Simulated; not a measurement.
Nudged elastic band run: Ta8N8F

Input file:

```yaml
crystal:
  lattice:
    - [0.0, 4.358, 4.358]
    - [4.358, 0.0, 4.358]
    - [4.358, 4.358, 0.0]
  atoms:
    - { symbol: Ta, position: [0.24155801, 0.26709938, 0.22581857] }
    - { symbol: "N", position: [-0.04552912, 0.02549725, -0.00403774] }
    - { symbol: Ta, position: [0.24827693, 0.28221644, 0.74848059] }
    - { symbol: "N", position: [0.01428878, 0.00635941, 0.51465826] }
    - { symbol: Ta, position: [0.22163259, 0.7493664, 0.28136809] }
    - { symbol: "N", position: [-0.03470608, 0.5155287, 0.00547888] }
    - { symbol: Ta, position: [0.2481671, 0.72277421, 0.74856925] }
    - { symbol: "N", position: [0.01436192, 0.46643565, 0.5145956] }
    - { symbol: Ta, position: [0.76621388, 0.22665041, 0.26614488] }
    - { symbol: "N", position: [0.52455366, -0.0031652, 0.02472936] }
    - { symbol: Ta, position: [0.72550946, 0.26729699, 0.74183134] }
    - { symbol: "N", position: [0.49571499, 0.02574568, 0.45475169] }
    - { symbol: Ta, position: [0.76590999, 0.74268174, 0.2664535] }
    - { symbol: "N", position: [0.52446319, 0.45559913, 0.02482537] }
    - { symbol: Ta, position: [0.78106855, 0.74940748, 0.72188827] }
    - { symbol: "N", position: [0.5052168, 0.51539132, 0.46556718] }
    - { symbol: F, position: [0.37478225, 0.87591221, 0.875087] }
basis:
  ecutwfc: 420.0
kpoints:
  mp_grid: { grid: [4, 4, 4] }
hamiltonian:
  xc: lda
  pseudopotentials: { kind: paw, paw: { folder: soft_1 } }
scf:
  occupations: { method: fermi_dirac, width: 0.15 }
  lower_state_search: "off"
neb:
  images: 5
  f_tol: 0.03
  initial_path: idpp
  max_iterations: 21
  optimiser: fire
  final_atoms:
    - { symbol: Ta, position: [0.2520812, 0.27836255, 0.21872434] }
    - { symbol: "N", position: [-0.0242632, 0.0042383, 0.04530503] }
    - { symbol: Ta, position: [0.27862402, 0.25179764, 0.75155367] }
    - { symbol: "N", position: [0.00458655, -0.02449387, 0.47534504] }
    - { symbol: Ta, position: [0.25879832, 0.73393003, 0.23388077] }
    - { symbol: "N", position: [-0.00508761, 0.48560817, -0.01452674] }
    - { symbol: Ta, position: [0.25200811, 0.71884723, 0.77841363] }
    - { symbol: "N", position: [-0.02428304, 0.5453801, 0.50417267] }
    - { symbol: Ta, position: [0.7342837, 0.25857395, 0.27406237] }
    - { symbol: "N", position: [0.48579699, -0.00540792, 0.03473875] }
    - { symbol: Ta, position: [0.71910556, 0.25168206, 0.75157742] }
    - { symbol: "N", position: [0.54565859, -0.02447084, 0.47536602] }
    - { symbol: Ta, position: [0.77434073, 0.73398678, 0.23389727] }
    - { symbol: "N", position: [0.53524043, 0.48556377, -0.01454484] }
    - { symbol: Ta, position: [0.73427123, 0.77417728, 0.75843343] }
    - { symbol: "N", position: [0.48577775, 0.53492605, 0.49453357] }
    - { symbol: F, position: [0.12543634, 1.12514566, 0.62506765] }
  order_check: false
```

Command:

```bash
$ dft run input.yaml --threads 4 --pin off --max-ram 10240MiB --backend cpu --events-out ev --progress --plain --runs-dir out
```

Output, in part (warnings, iteration lines):

```
NEB end point (image 0): max|allowed force component| = 1.832e-2 eV/Å (the criterion of neb.relax_end_points is 1.000e-2)
NEB end point (image 6): max|allowed force component| = 2.468e-2 eV/Å (the criterion of neb.relax_end_points is 1.000e-2)
NEB iter   1: max|band force component| = 6.381e0 eV/Å  barrier→ = 5.0976 eV  barrier← = 5.0976 eV  Δτ_max = 0.1208 Å  (74 SCF iters)
NEB iter   2: max|band force component| = 1.575e0 eV/Å  barrier→ = 3.7791 eV  barrier← = 3.7791 eV  Δτ_max = 0.1407 Å  (39 SCF iters)
NEB iter   3: max|band force component| = 4.935e0 eV/Å  barrier→ = 3.8239 eV  barrier← = 3.8238 eV  Δτ_max = 0.0191 Å  (40 SCF iters)
NEB iter   4: max|band force component| = 3.936e0 eV/Å  barrier→ = 3.5889 eV  barrier← = 3.5889 eV  Δτ_max = 0.0347 Å  (31 SCF iters)
NEB iter   5: max|band force component| = 2.117e0 eV/Å  barrier→ = 3.2977 eV  barrier← = 3.2976 eV  Δτ_max = 0.0438 Å  (33 SCF iters)
NEB iter   6: max|band force component| = 1.261e0 eV/Å  barrier→ = 3.1502 eV  barrier← = 3.1501 eV  Δτ_max = 0.0430 Å  (33 SCF iters)
NEB iter   7: max|band force component| = 2.105e0 eV/Å  barrier→ = 3.1617 eV  barrier← = 3.1617 eV  Δτ_max = 0.0022 Å  (35 SCF iters)
NEB iter   8: max|band force component| = 1.950e0 eV/Å  barrier→ = 3.1425 eV  barrier← = 3.1424 eV  Δτ_max = 0.0043 Å  (30 SCF iters)
NEB iter   9: max|band force component| = 1.688e0 eV/Å  barrier→ = 3.1078 eV  barrier← = 3.1078 eV  Δτ_max = 0.0062 Å  (30 SCF iters)
NEB iter  10: max|band force component| = 1.447e0 eV/Å  barrier→ = 3.0646 eV  barrier← = 3.0645 eV  Δτ_max = 0.0079 Å  (30 SCF iters)
NEB iter  11: max|band force component| = 1.150e0 eV/Å  barrier→ = 3.0201 eV  barrier← = 3.0200 eV  Δτ_max = 0.0092 Å  (30 SCF iters)
NEB iter  12: max|band force component| = 8.186e-1 eV/Å  barrier→ = 2.9802 eV  barrier← = 2.9801 eV  Δτ_max = 0.0100 Å  (30 SCF iters)
NEB iter  13: max|band force component| = 7.621e-1 eV/Å  barrier→ = 2.9471 eV  barrier← = 2.9470 eV  Δτ_max = 0.0114 Å  (30 SCF iters)
NEB iter  14: max|band force component| = 1.249e0 eV/Å  barrier→ = 2.9160 eV  barrier← = 2.9159 eV  Δτ_max = 0.0122 Å  (30 SCF iters)
NEB iter  15: max|band force component| = 1.614e0 eV/Å  barrier→ = 2.8810 eV  barrier← = 2.8809 eV  Δτ_max = 0.0123 Å  (30 SCF iters)
NEB iter  16: max|band force component| = 1.778e0 eV/Å  barrier→ = 2.8325 eV  barrier← = 2.8324 eV  Δτ_max = 0.0138 Å  (30 SCF iters)
NEB iter  17: max|band force component| = 1.686e0 eV/Å  barrier→ = 2.7623 eV  barrier← = 2.7622 eV  Δτ_max = 0.0189 Å  (30 SCF iters)
NEB iter  18: max|band force component| = 1.325e0 eV/Å  barrier→ = 2.6691 eV  barrier← = 2.6691 eV  Δτ_max = 0.0268 Å  (32 SCF iters)
NEB iter  19: max|band force component| = 1.346e0 eV/Å  barrier→ = 2.5612 eV  barrier← = 2.5611 eV  Δτ_max = 0.0349 Å  (33 SCF iters)
NEB iter  20: max|band force component| = 1.221e0 eV/Å  barrier→ = 2.4474 eV  barrier← = 2.4474 eV  Δτ_max = 0.0419 Å  (33 SCF iters)
NEB iter  21: max|band force component| = 1.106e0 eV/Å  barrier→ = 2.3291 eV  barrier← = 2.3291 eV  Δτ_max = 0.0474 Å  (33 SCF iters)
Error: NEB band did not converge after 21 iterations: max|band force component| = 1.11e0 eV/Å (threshold 3.0e-2); raise `neb.max_iterations` in a new run, which can start from the last band evaluated (`neb.initial_path`, with `crystal.atoms` and `neb.final_atoms` set to its first and last images), …
```

It did not converge within its limit. The band didn't meet its force threshold, so its energies are provisional: the largest band force was still 1.11 eV/Å, and over the last iterations the top moved between 2.33 and 2.56 eV. Limits of this set-up: coarse k mesh, PAW files made for another functional, a small cell, in which the defect meets its images, a typed lattice constant that wasn't relaxed here.

Final band (atoms are numbered from 1 in the order of the input):

```json
{"image": "0", "path coordinate (Å)": "0.00", "energy (eV)": "0.00", "Ta5–F17 (Å)": "2.05", "Ta15–F17 (Å)": "2.05", "Ta1–F17 (Å)": "3.55"}
{"image": "1", "path coordinate (Å)": "0.50", "energy (eV)": "0.42", "Ta5–F17 (Å)": "2.23", "Ta15–F17 (Å)": "2.06", "Ta1–F17 (Å)": "3.41"}
{"image": "2", "path coordinate (Å)": "1.04", "energy (eV)": "1.37", "Ta5–F17 (Å)": "2.57", "Ta15–F17 (Å)": "2.18", "Ta1–F17 (Å)": "2.96"}
{"image": "3", "path coordinate (Å)": "1.55", "energy (eV)": "2.33", "Ta5–F17 (Å)": "2.88", "Ta15–F17 (Å)": "2.54", "Ta1–F17 (Å)": "2.54"}
{"image": "4", "path coordinate (Å)": "2.04", "energy (eV)": "1.73", "Ta5–F17 (Å)": "3.14", "Ta15–F17 (Å)": "2.89", "Ta1–F17 (Å)": "2.23"}
{"image": "5", "path coordinate (Å)": "2.54", "energy (eV)": "0.51", "Ta5–F17 (Å)": "3.32", "Ta15–F17 (Å)": "3.20", "Ta1–F17 (Å)": "2.09"}
{"image": "6", "path coordinate (Å)": "3.00", "energy (eV)": "0.00", "Ta5–F17 (Å)": "3.55", "Ta15–F17 (Å)": "3.55", "Ta1–F17 (Å)": "2.05"}
```

The run took 34 min on 4 threads of Arm Neoverse V2, on a shared host, peak memory 2.5 GiB.
